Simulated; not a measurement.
**AlSiGe (doublet): PBE, PBE0, B3LYP, B2PLYP, RPA-PBE over vertical spin and charge gaps and displaced geometries, cc-pVDZ**

How well do these functionals follow the top wave-function level for AlSiGe (doublet) over vertical spin and charge gaps and displaced geometries?

Program: an electronic-structure code, Gaussian basis. Level of theory: cc-pVDZ, all electrons in the functionals, frozen cores in the correlation of double hybrids and RPA. These are calculated values, not measurements.

To be run: PBE, PBE0, B3LYP, B2PLYP, RPA-PBE, at charge 0, doublet; charge 0, quartet; charge 1, singlet; charge 1, triplet; displaced geometry v1; displaced geometry v2 (not every functional at every point).

37 further runs of the same task are left out: 20 that didn't finish, 17 set aside as unsound or not needed. Runs told in other sessions of the task aren't counted.

**1. What is computed**

The geometry is a PBE0/def2-TZVP stationary point (not a proven minimum). No spin-orbit coupling is included. The filled d shell of Ge may be among the frozen orbitals whatever the setting's name suggests.

3 atoms, charge 0, spin multiplicity 2.

Atoms are counted from 1 here; the program's logs count them from 0.

Bond lengths: Ge1–Al2 2.409 Å, Al2–Si3 2.349 Å. Angles: Ge1–Al2–Si3 180.0°.

No dispersion term is added. B3LYP takes the VWN-RPA correlation.

The geometry shown and the zero of energy belong to the point charge 0, doublet. The yardstick, UCCSD(T), and other wave-function levels (R restricted, U unrestricted, valence and pair active spaces) come from earlier runs.

**2. PBE, charge 0, doublet**

in.yaml reads:

```yaml
crystal:
  periodic: [false, false, false]
  atoms:
    - {symbol: Ge, position_ang: [0.000000, 0.000000, 2.389300]}
    - {symbol: Al, position_ang: [0.000000, 0.000000, -0.020100]}
    - {symbol: Si, position_ang: [0.000000, 0.000000, -2.369200]}
basis:
  gaussian: {orbitals: cc-pVDZ}
magnetization: {spin_polarized: true, initial_magnetization: 1}
hamiltonian: {xc: {name: PBE}}
output: {orbitals: {seedname: orbitals}}
```

On the command line:

```sh
$ dft run in.yaml --threads 1 --pin off --events-out ev --progress --plain --max-ram 2393MiB
```

What it wrote:

```text
Functional definition: PBE
  name "PBE"
  cite "Perdew, Burke & Ernzerhof, Phys. Rev. Lett. 77, 3865 (1996) doi:10.1103/PhysRevLett.77.3865"
  parent pbe
  parameter kappa = 0.804
  parameter beta = 0.06672455060314922
  exchange = pbe_x(kappa = kappa, mu = beta*pi^2/3)
  correlation = pbe_c(beta = beta)
696 factors; integrals over basis functions are off by at most 7.0e-4 eV
mean field evaluation 1: about -70970.7241 eV, gradient 1.1e1 eV
mean field evaluation 2: about -70926.7036 eV, gradient 5.1e1 eV
mean field evaluation 4: about -70970.4627 eV, gradient 1.2e1 eV
mean field evaluation 8: about -70972.1719 eV, gradient 9.0e-1 eV
mean field evaluation 16: about -70972.2392 eV, gradient 7.1e-5 eV
mean field evaluation 32: about -70971.9532 eV, gradient 4.3e0 eV
mean field evaluation 64: about -70972.1839 eV, gradient 1.7e0 eV
mean field evaluation 96: about -70972.2043 eV, gradient 6.5e-1 eV
mean field evaluation 128: about -70972.0396 eV, gradient 6.5e-1 eV
mean field evaluation 160: about -70972.2266 eV, gradient 1.0e-1 eV
mean field evaluation 192: about -70971.1318 eV, gradient 2.8e0 eV
mean field evaluation 224: about -70972.0886 eV, gradient 2.9e0 eV
mean field evaluation 256: about -70971.9050 eV, gradient 2.1e-3 eV
mean field -70972.23919412 eV, -2608.1816836725 hartree, gradient 9.9e-6 eV, S^2 1.323849; 15 other end points of the search recorded, 0 dependent functions left out
reference -70972.23922487 eV, -2608.1816848025 hartree; 30, 29 occupied and 33, 34 virtual orbitals, 696 factors
Total energy: -70972.23922487 eV, -2608.1816848025 hartree
```

Run time: 40 s. Hardware: 1 thread of Arm Neoverse V1, shared host.

From the report: ⟨S²⟩ of the determinant 1.324 (pure doublet: 0.75). The determinant of PBE (⟨S²⟩ 1.32) is far from a pure spin state, so its energy mixes those of several spin states; that is harmless only where they are near-degenerate.

**3. PBE, charge 0, quartet**

Changes to in.yaml since step 2:

```diff
@@ -8,3 +8,3 @@
   gaussian: {orbitals: cc-pVDZ}
-magnetization: {spin_polarized: true, initial_magnetization: 1}
+magnetization: {spin_polarized: true, initial_magnetization: 3}
 hamiltonian: {xc: {name: PBE}}
```

The command is unchanged.

What it wrote, cut to the lines that bear on the results:

```text
Functional definition: PBE
  name "PBE"
  cite "Perdew, Burke & Ernzerhof, Phys. Rev. Lett. 77, 3865 (1996) doi:10.1103/PhysRevLett.77.3865"
  parent pbe
[...]
696 factors; integrals over basis functions are off by at most 7.0e-4 eV
[...]
mean field -70972.08925736 eV, -2608.1761735982 hartree, gradient 3.9e-6 eV, S^2 3.757518; 16 other end points of the search recorded, 0 dependent functions left out
reference -70972.08929017 eV, -2608.1761748037 hartree; 31, 28 occupied and 32, 35 virtual orbitals, 696 factors
Total energy: -70972.08929017 eV, -2608.1761748037 hartree
```

It took 25 s on 1 thread of Arm Neoverse V1, shared host.

From the report: ⟨S²⟩ of the determinant 3.758 (pure quartet: 3.75).

From charge 0, doublet: +14.5 kJ/mol.

**4. PBE, charge 1, singlet**

Changes to in.yaml since step 3:

```diff
@@ -8,3 +8,4 @@
   gaussian: {orbitals: cc-pVDZ}
-magnetization: {spin_polarized: true, initial_magnetization: 3}
+total_charge: 1
+magnetization: {spin_polarized: true, initial_magnetization: 0}
 hamiltonian: {xc: {name: PBE}}
```

The command is unchanged.

What it wrote, cut to the lines that bear on the results:

```text
Functional definition: PBE
  name "PBE"
  cite "Perdew, Burke & Ernzerhof, Phys. Rev. Lett. 77, 3865 (1996) doi:10.1103/PhysRevLett.77.3865"
  parent pbe
[...]
696 factors; integrals over basis functions are off by at most 7.0e-4 eV
[...]
mean field -70964.96068397 eV, -2607.9142033578 hartree, gradient 1.5e-6 eV, S^2 1.005013; 22 other end points of the search recorded, 0 dependent functions left out
reference -70964.96071594 eV, -2607.9142045329 hartree; 29, 29 occupied and 34, 34 virtual orbitals, 696 factors
Total energy: -70964.96071594 eV, -2607.9142045329 hartree
```

It took 38 s on 1 thread of Arm Neoverse V1, shared host.

From the report: ⟨S²⟩ of the determinant 1.005 (pure singlet: 0.00). The determinant of PBE (⟨S²⟩ 1.01) is far from a pure spin state, so its energy mixes those of several spin states; that is harmless only where they are near-degenerate.

From charge 0, doublet: +702.3 kJ/mol.

**5. PBE, charge 1, triplet**

Changes to in.yaml since step 4:

```diff
@@ -9,3 +9,3 @@
 total_charge: 1
-magnetization: {spin_polarized: true, initial_magnetization: 0}
+magnetization: {spin_polarized: true, initial_magnetization: 2}
 hamiltonian: {xc: {name: PBE}}
```

The command is unchanged.

What it wrote, cut to the lines that bear on the results:

```text
Functional definition: PBE
  name "PBE"
  cite "Perdew, Burke & Ernzerhof, Phys. Rev. Lett. 77, 3865 (1996) doi:10.1103/PhysRevLett.77.3865"
  parent pbe
[...]
696 factors; integrals over basis functions are off by at most 7.0e-4 eV
[...]
mean field -70965.10339942 eV, -2607.9194480539 hartree, gradient 3.8e-6 eV, S^2 2.005251; 13 other end points of the search recorded, 0 dependent functions left out
reference -70965.10343346 eV, -2607.9194493048 hartree; 30, 28 occupied and 33, 35 virtual orbitals, 696 factors
Total energy: -70965.10343346 eV, -2607.9194493048 hartree
```

It took 25 s on 1 thread of Arm Neoverse V1, shared host.

From the report: ⟨S²⟩ of the determinant 2.005 (pure triplet: 2.00).

From charge 0, doublet: +688.5 kJ/mol.

**6. PBE0, charge 0, doublet**

in.yaml reads:

```yaml
crystal:
  periodic: [false, false, false]
  atoms:
    - {symbol: Ge, position_ang: [0.000000, 0.000000, 2.389300]}
    - {symbol: Al, position_ang: [0.000000, 0.000000, -0.020100]}
    - {symbol: Si, position_ang: [0.000000, 0.000000, -2.369200]}
basis:
  gaussian: {orbitals: cc-pVDZ}
magnetization: {spin_polarized: true, initial_magnetization: 1}
hamiltonian: {xc: {name: PBE0}}
output: {forces: true, orbitals: {seedname: orbitals}}
```

Launched as before.

What it wrote, cut to the lines that bear on the results:

```text
Functional definition: PBE0
  name "PBE0"
  cite "Adamo & Barone, J. Chem. Phys. 110, 6158 (1999) doi:10.1063/1.478522"
  cite "Perdew, Burke & Ernzerhof, Phys. Rev. Lett. 77, 3865 (1996) doi:10.1103/PhysRevLett.77.3865"
  parent pbe
[...]
696 factors; integrals over basis functions are off by at most 7.0e-4 eV
[...]
mean field -70974.75384462 eV, -2608.2740953739 hartree, gradient 5.0e-6 eV, S^2 2.460627; 19 other end points of the search recorded, 0 dependent functions left out
[...]
reference -70974.75386836 eV, -2608.2740962462 hartree; 30, 29 occupied and 33, 34 virtual orbitals, 696 factors
Total energy: -70974.75386836 eV, -2608.2740962462 hartree
Atom 0 at     0.000000     0.000000     2.389300 Å, force     0.000000    -0.000000     0.068697 eV/Å
Atom 1 at     0.000000     0.000000    -0.020100 Å, force    -0.000000     0.000000     0.065276 eV/Å
Atom 2 at     0.000000     0.000000    -2.369200 Å, force    -0.000000     0.000000    -0.133973 eV/Å
Dipole moment:    -0.000000     0.000000     0.133626 e Å
```

It took 60 s on 1 thread of Arm Neoverse V1, shared host.

From the report: ⟨S²⟩ of the determinant 2.461 (pure doublet: 0.75). The determinant of PBE0 (⟨S²⟩ 2.46) is far from a pure spin state, so its energy mixes those of several spin states; that is harmless only where they are near-degenerate.

**7. PBE0, charge 0, quartet**

Changes to in.yaml since step 6:

```diff
@@ -8,3 +8,3 @@
   gaussian: {orbitals: cc-pVDZ}
-magnetization: {spin_polarized: true, initial_magnetization: 1}
+magnetization: {spin_polarized: true, initial_magnetization: 3}
 hamiltonian: {xc: {name: PBE0}}
```

Launched as before.

What it wrote, cut to the lines that bear on the results:

```text
Functional definition: PBE0
  name "PBE0"
  cite "Adamo & Barone, J. Chem. Phys. 110, 6158 (1999) doi:10.1063/1.478522"
  cite "Perdew, Burke & Ernzerhof, Phys. Rev. Lett. 77, 3865 (1996) doi:10.1103/PhysRevLett.77.3865"
  parent pbe
[...]
696 factors; integrals over basis functions are off by at most 7.0e-4 eV
[...]
mean field -70974.67682355 eV, -2608.2712649015 hartree, gradient 7.7e-9 eV, S^2 3.760045; 5 other end points of the search recorded, 0 dependent functions left out
[...]
reference -70974.67684807 eV, -2608.2712658027 hartree; 31, 28 occupied and 32, 35 virtual orbitals, 696 factors
Total energy: -70974.67684807 eV, -2608.2712658027 hartree
Atom 0 at     0.000000     0.000000     2.389300 Å, force     0.000000    -0.000000     0.767055 eV/Å
Atom 1 at     0.000000     0.000000    -0.020100 Å, force    -0.000000     0.000000     0.001317 eV/Å
Atom 2 at     0.000000     0.000000    -2.369200 Å, force    -0.000000    -0.000000    -0.768372 eV/Å
Dipole moment:    -0.000000     0.000000     0.135261 e Å
```

Run time: 14 s. Hardware: 1 thread of Arm Neoverse V1, shared host.

From the report: ⟨S²⟩ of the determinant 3.760 (pure quartet: 3.75).

From charge 0, doublet: +7.4 kJ/mol.

**8. PBE0, charge 1, singlet**

Changes to in.yaml since step 7:

```diff
@@ -8,4 +8,5 @@
   gaussian: {orbitals: cc-pVDZ}
-magnetization: {spin_polarized: true, initial_magnetization: 3}
+total_charge: 1
+magnetization: {spin_polarized: true, initial_magnetization: 0}
 hamiltonian: {xc: {name: PBE0}}
-output: {forces: true, orbitals: {seedname: orbitals}}
+output: {orbitals: {seedname: orbitals}}
```

The command is unchanged.

What it wrote, cut to the lines that bear on the results:

```text
Functional definition: PBE0
  name "PBE0"
  cite "Adamo & Barone, J. Chem. Phys. 110, 6158 (1999) doi:10.1063/1.478522"
  cite "Perdew, Burke & Ernzerhof, Phys. Rev. Lett. 77, 3865 (1996) doi:10.1103/PhysRevLett.77.3865"
  parent pbe
[...]
696 factors; integrals over basis functions are off by at most 7.0e-4 eV
[...]
mean field -70967.39969509 eV, -2608.0038353635 hartree, gradient 4.2e-6 eV, S^2 1.241353; 20 other end points of the search recorded, 0 dependent functions left out
reference -70967.39971971 eV, -2608.0038362681 hartree; 29, 29 occupied and 34, 34 virtual orbitals, 696 factors
Total energy: -70967.39971971 eV, -2608.0038362681 hartree
```

Wall time 60 s (1 thread of Arm Neoverse V1, shared host).

From the report: ⟨S²⟩ of the determinant 1.241 (pure singlet: 0.00). The determinant of PBE0 (⟨S²⟩ 1.24) is far from a pure spin state, so its energy mixes those of several spin states; that is harmless only where they are near-degenerate.

From charge 0, doublet: +709.6 kJ/mol.

**9. PBE0, charge 1, triplet**

Changes to in.yaml since step 8:

```diff
@@ -9,3 +9,3 @@
 total_charge: 1
-magnetization: {spin_polarized: true, initial_magnetization: 0}
+magnetization: {spin_polarized: true, initial_magnetization: 2}
 hamiltonian: {xc: {name: PBE0}}
```

Launched as before.

What it wrote, cut to the lines that bear on the results:

```text
Functional definition: PBE0
  name "PBE0"
  cite "Adamo & Barone, J. Chem. Phys. 110, 6158 (1999) doi:10.1063/1.478522"
  cite "Perdew, Burke & Ernzerhof, Phys. Rev. Lett. 77, 3865 (1996) doi:10.1103/PhysRevLett.77.3865"
  parent pbe
[...]
696 factors; integrals over basis functions are off by at most 7.0e-4 eV
[...]
mean field -70967.47330019 eV, -2608.0065403011 hartree, gradient 6.7e-6 eV, S^2 2.145863; 7 other end points of the search recorded, 0 dependent functions left out
reference -70967.47332598 eV, -2608.0065412487 hartree; 30, 28 occupied and 33, 35 virtual orbitals, 696 factors
Total energy: -70967.47332598 eV, -2608.0065412487 hartree
```

It took 17 s on 1 thread of Arm Neoverse V1, shared host.

From the report: ⟨S²⟩ of the determinant 2.146 (pure triplet: 2.00).

From charge 0, doublet: +702.5 kJ/mol.

**10. B3LYP, charge 0, doublet**

Changes to in.yaml since step 9:

```diff
@@ -8,5 +8,3 @@
   gaussian: {orbitals: cc-pVDZ}
-total_charge: 1
-magnetization: {spin_polarized: true, initial_magnetization: 2}
-hamiltonian: {xc: {name: PBE0}}
-output: {orbitals: {seedname: orbitals}}
+magnetization: {spin_polarized: true, initial_magnetization: 1}
+hamiltonian: {xc: {name: B3LYP}}
```

The command is unchanged.

What it wrote, cut to the lines that bear on the results:

```text
Functional definition: B3LYP
  name "B3LYP"
  cite "Stephens, Devlin, Chabalowski & Frisch, J. Phys. Chem. 98, 11623 (1994) doi:10.1021/j100096a001"
  cite "Becke, Phys. Rev. A 38, 3098 (1988) doi:10.1103/PhysRevA.38.3098"
  cite "Lee, Yang & Parr, Phys. Rev. B 37, 785 (1988) doi:10.1103/PhysRevB.37.785"
  cite "Vosko, Wilk & Nusair, Can. J. Phys. 58, 1200 (1980) doi:10.1139/p80-159"
[...]
696 factors; integrals over basis functions are off by at most 7.0e-4 eV
[...]
mean field -70990.51018281 eV, -2608.8531301220 hartree, gradient 2.0e-6 eV, S^2 1.485994; 20 other end points of the search recorded, 0 dependent functions left out
reference -70990.51038742 eV, -2608.8531376415 hartree; 30, 29 occupied and 33, 34 virtual orbitals, 696 factors
Total energy: -70990.51038742 eV, -2608.8531376415 hartree
```

It took 56 s on 1 thread of Arm Neoverse V1, shared host.

From the report: ⟨S²⟩ of the determinant 1.486 (pure doublet: 0.75). The determinant of B3LYP (⟨S²⟩ 1.49) is far from a pure spin state, so its energy mixes those of several spin states; that is harmless only where they are near-degenerate.

**11. B3LYP, charge 0, quartet**

Changes to in.yaml since step 10:

```diff
@@ -8,3 +8,3 @@
   gaussian: {orbitals: cc-pVDZ}
-magnetization: {spin_polarized: true, initial_magnetization: 1}
+magnetization: {spin_polarized: true, initial_magnetization: 3}
 hamiltonian: {xc: {name: B3LYP}}
```

Same command.

What it wrote, cut to the lines that bear on the results:

```text
Functional definition: B3LYP
  name "B3LYP"
  cite "Stephens, Devlin, Chabalowski & Frisch, J. Phys. Chem. 98, 11623 (1994) doi:10.1021/j100096a001"
  cite "Becke, Phys. Rev. A 38, 3098 (1988) doi:10.1103/PhysRevA.38.3098"
  cite "Lee, Yang & Parr, Phys. Rev. B 37, 785 (1988) doi:10.1103/PhysRevB.37.785"
  cite "Vosko, Wilk & Nusair, Can. J. Phys. 58, 1200 (1980) doi:10.1139/p80-159"
[...]
696 factors; integrals over basis functions are off by at most 7.0e-4 eV
[...]
mean field -70990.37455679 eV, -2608.8481459578 hartree, gradient 4.3e-6 eV, S^2 3.755733; 15 other end points of the search recorded, 0 dependent functions left out
reference -70990.37476202 eV, -2608.8481534999 hartree; 31, 28 occupied and 32, 35 virtual orbitals, 696 factors
Total energy: -70990.37476202 eV, -2608.8481534999 hartree
```

It took 27 s on 1 thread of Arm Neoverse V1, shared host.

From the report: ⟨S²⟩ of the determinant 3.756 (pure quartet: 3.75).

From charge 0, doublet: +13.1 kJ/mol.

**12. B3LYP, charge 1, singlet**

Changes to in.yaml since step 11:

```diff
@@ -8,3 +8,4 @@
   gaussian: {orbitals: cc-pVDZ}
-magnetization: {spin_polarized: true, initial_magnetization: 3}
+total_charge: 1
+magnetization: {spin_polarized: true, initial_magnetization: 0}
 hamiltonian: {xc: {name: B3LYP}}
```

The command is unchanged.

What it wrote, cut to the lines that bear on the results:

```text
Functional definition: B3LYP
  name "B3LYP"
  cite "Stephens, Devlin, Chabalowski & Frisch, J. Phys. Chem. 98, 11623 (1994) doi:10.1021/j100096a001"
  cite "Becke, Phys. Rev. A 38, 3098 (1988) doi:10.1103/PhysRevA.38.3098"
  cite "Lee, Yang & Parr, Phys. Rev. B 37, 785 (1988) doi:10.1103/PhysRevB.37.785"
  cite "Vosko, Wilk & Nusair, Can. J. Phys. 58, 1200 (1980) doi:10.1139/p80-159"
[...]
696 factors; integrals over basis functions are off by at most 7.0e-4 eV
[...]
mean field -70983.27729597 eV, -2608.5873264335 hartree, gradient 9.7e-7 eV, S^2 1.004178; 24 other end points of the search recorded, 0 dependent functions left out
reference -70983.27750505 eV, -2608.5873341171 hartree; 29, 29 occupied and 34, 34 virtual orbitals, 696 factors
Total energy: -70983.27750505 eV, -2608.5873341171 hartree
```

Wall time 67 s (1 thread of Arm Neoverse V1, shared host).

From the report: ⟨S²⟩ of the determinant 1.004 (pure singlet: 0.00). The determinant of B3LYP (⟨S²⟩ 1.00) is far from a pure spin state, so its energy mixes those of several spin states; that is harmless only where they are near-degenerate.

From charge 0, doublet: +697.9 kJ/mol.

**13. B3LYP, charge 1, triplet**

Changes to in.yaml since step 12:

```diff
@@ -9,3 +9,3 @@
 total_charge: 1
-magnetization: {spin_polarized: true, initial_magnetization: 0}
+magnetization: {spin_polarized: true, initial_magnetization: 2}
 hamiltonian: {xc: {name: B3LYP}}
```

The command is unchanged.

What it wrote, cut to the lines that bear on the results:

```text
Functional definition: B3LYP
  name "B3LYP"
  cite "Stephens, Devlin, Chabalowski & Frisch, J. Phys. Chem. 98, 11623 (1994) doi:10.1021/j100096a001"
  cite "Becke, Phys. Rev. A 38, 3098 (1988) doi:10.1103/PhysRevA.38.3098"
  cite "Lee, Yang & Parr, Phys. Rev. B 37, 785 (1988) doi:10.1103/PhysRevB.37.785"
  cite "Vosko, Wilk & Nusair, Can. J. Phys. 58, 1200 (1980) doi:10.1139/p80-159"
[...]
696 factors; integrals over basis functions are off by at most 7.0e-4 eV
[...]
mean field -70983.35416758 eV, -2608.5901514130 hartree, gradient 2.1e-6 eV, S^2 2.003550; 15 other end points of the search recorded, 0 dependent functions left out
reference -70983.35437708 eV, -2608.5901591120 hartree; 30, 28 occupied and 33, 35 virtual orbitals, 696 factors
Total energy: -70983.35437708 eV, -2608.5901591120 hartree
```

Run time: 31 s. Hardware: 1 thread of Arm Neoverse V1, shared host.

From the report: ⟨S²⟩ of the determinant 2.004 (pure triplet: 2.00).

From charge 0, doublet: +690.5 kJ/mol.

**14. B2PLYP, charge 0, doublet**

Changes to in.yaml since step 13:

```diff
@@ -8,4 +8,4 @@
   gaussian: {orbitals: cc-pVDZ}
-total_charge: 1
-magnetization: {spin_polarized: true, initial_magnetization: 2}
-hamiltonian: {xc: {name: B3LYP}}
+magnetization: {spin_polarized: true, initial_magnetization: 1}
+hamiltonian: {xc: {name: B2PLYP}}
+correlation: {electrons: outside_noble_gas}
```

Launched as before.

What it wrote, cut to the lines that bear on the results:

```text
Functional definition: B2PLYP
  name "B2PLYP"
  cite "Grimme, J. Chem. Phys. 124, 034108 (2006) doi:10.1063/1.2148954"
  cite "Becke, Phys. Rev. A 38, 3098 (1988) doi:10.1103/PhysRevA.38.3098"
  cite "Lee, Yang & Parr, Phys. Rev. B 37, 785 (1988) doi:10.1103/PhysRevB.37.785"
[...]
696 factors; integrals over basis functions are off by at most 7.0e-4 eV
[...]
mean field -70968.46900038 eV, -2608.0431316081 hartree, gradient 2.3e-6 eV, S^2 1.826220; 18 other end points of the search recorded, 0 dependent functions left out
24 core orbitals not correlated: weight in the atoms' cores, before any rotation towards them, 1.000 or more for the frozen orbitals, at most 0.000 for the correlated occupied ones
reference -70968.46912887 eV, -2608.0431363298 hartree; 6, 5 occupied and 33, 34 virtual orbitals, 696 factors
second order -6.06803163 eV of doubles, -0.00000000 eV of singles
Total energy: -70970.10749741 eV, -2608.1033452632 hartree
```

Run time: 75 s. Hardware: 1 thread of Arm Neoverse V1, shared host.

From the report: ⟨S²⟩ of the determinant 1.826 (pure doublet: 0.75). The determinant of B2PLYP (⟨S²⟩ 1.83) is far from a pure spin state, so its energy mixes those of several spin states; that is harmless only where they are near-degenerate.

**15. B2PLYP, charge 0, quartet**

Changes to in.yaml since step 14:

```diff
@@ -8,3 +8,3 @@
   gaussian: {orbitals: cc-pVDZ}
-magnetization: {spin_polarized: true, initial_magnetization: 1}
+magnetization: {spin_polarized: true, initial_magnetization: 3}
 hamiltonian: {xc: {name: B2PLYP}}
```

Same command.

What it wrote, cut to the lines that bear on the results:

```text
Functional definition: B2PLYP
  name "B2PLYP"
  cite "Grimme, J. Chem. Phys. 124, 034108 (2006) doi:10.1063/1.2148954"
  cite "Becke, Phys. Rev. A 38, 3098 (1988) doi:10.1103/PhysRevA.38.3098"
  cite "Lee, Yang & Parr, Phys. Rev. B 37, 785 (1988) doi:10.1103/PhysRevB.37.785"
[...]
696 factors; integrals over basis functions are off by at most 7.0e-4 eV
[...]
mean field -70968.41242698 eV, -2608.0410525737 hartree, gradient 9.3e-6 eV, S^2 3.847373; 8 other end points of the search recorded, 0 dependent functions left out
24 core orbitals not correlated: weight in the atoms' cores, before any rotation towards them, 1.000 or more for the frozen orbitals, at most 0.000 for the correlated occupied ones
reference -70968.41255589 eV, -2608.0410573112 hartree; 7, 4 occupied and 32, 35 virtual orbitals, 696 factors
second order -5.93106838 eV of doubles, -0.00000000 eV of singles
Total energy: -70970.01394435 eV, -2608.0999072517 hartree
```

Wall time 23 s (1 thread of Arm Neoverse V1, shared host).

From the report: ⟨S²⟩ of the determinant 3.847 (pure quartet: 3.75).

From charge 0, doublet: +9.0 kJ/mol.

(Part 1 of 2 ends here.)
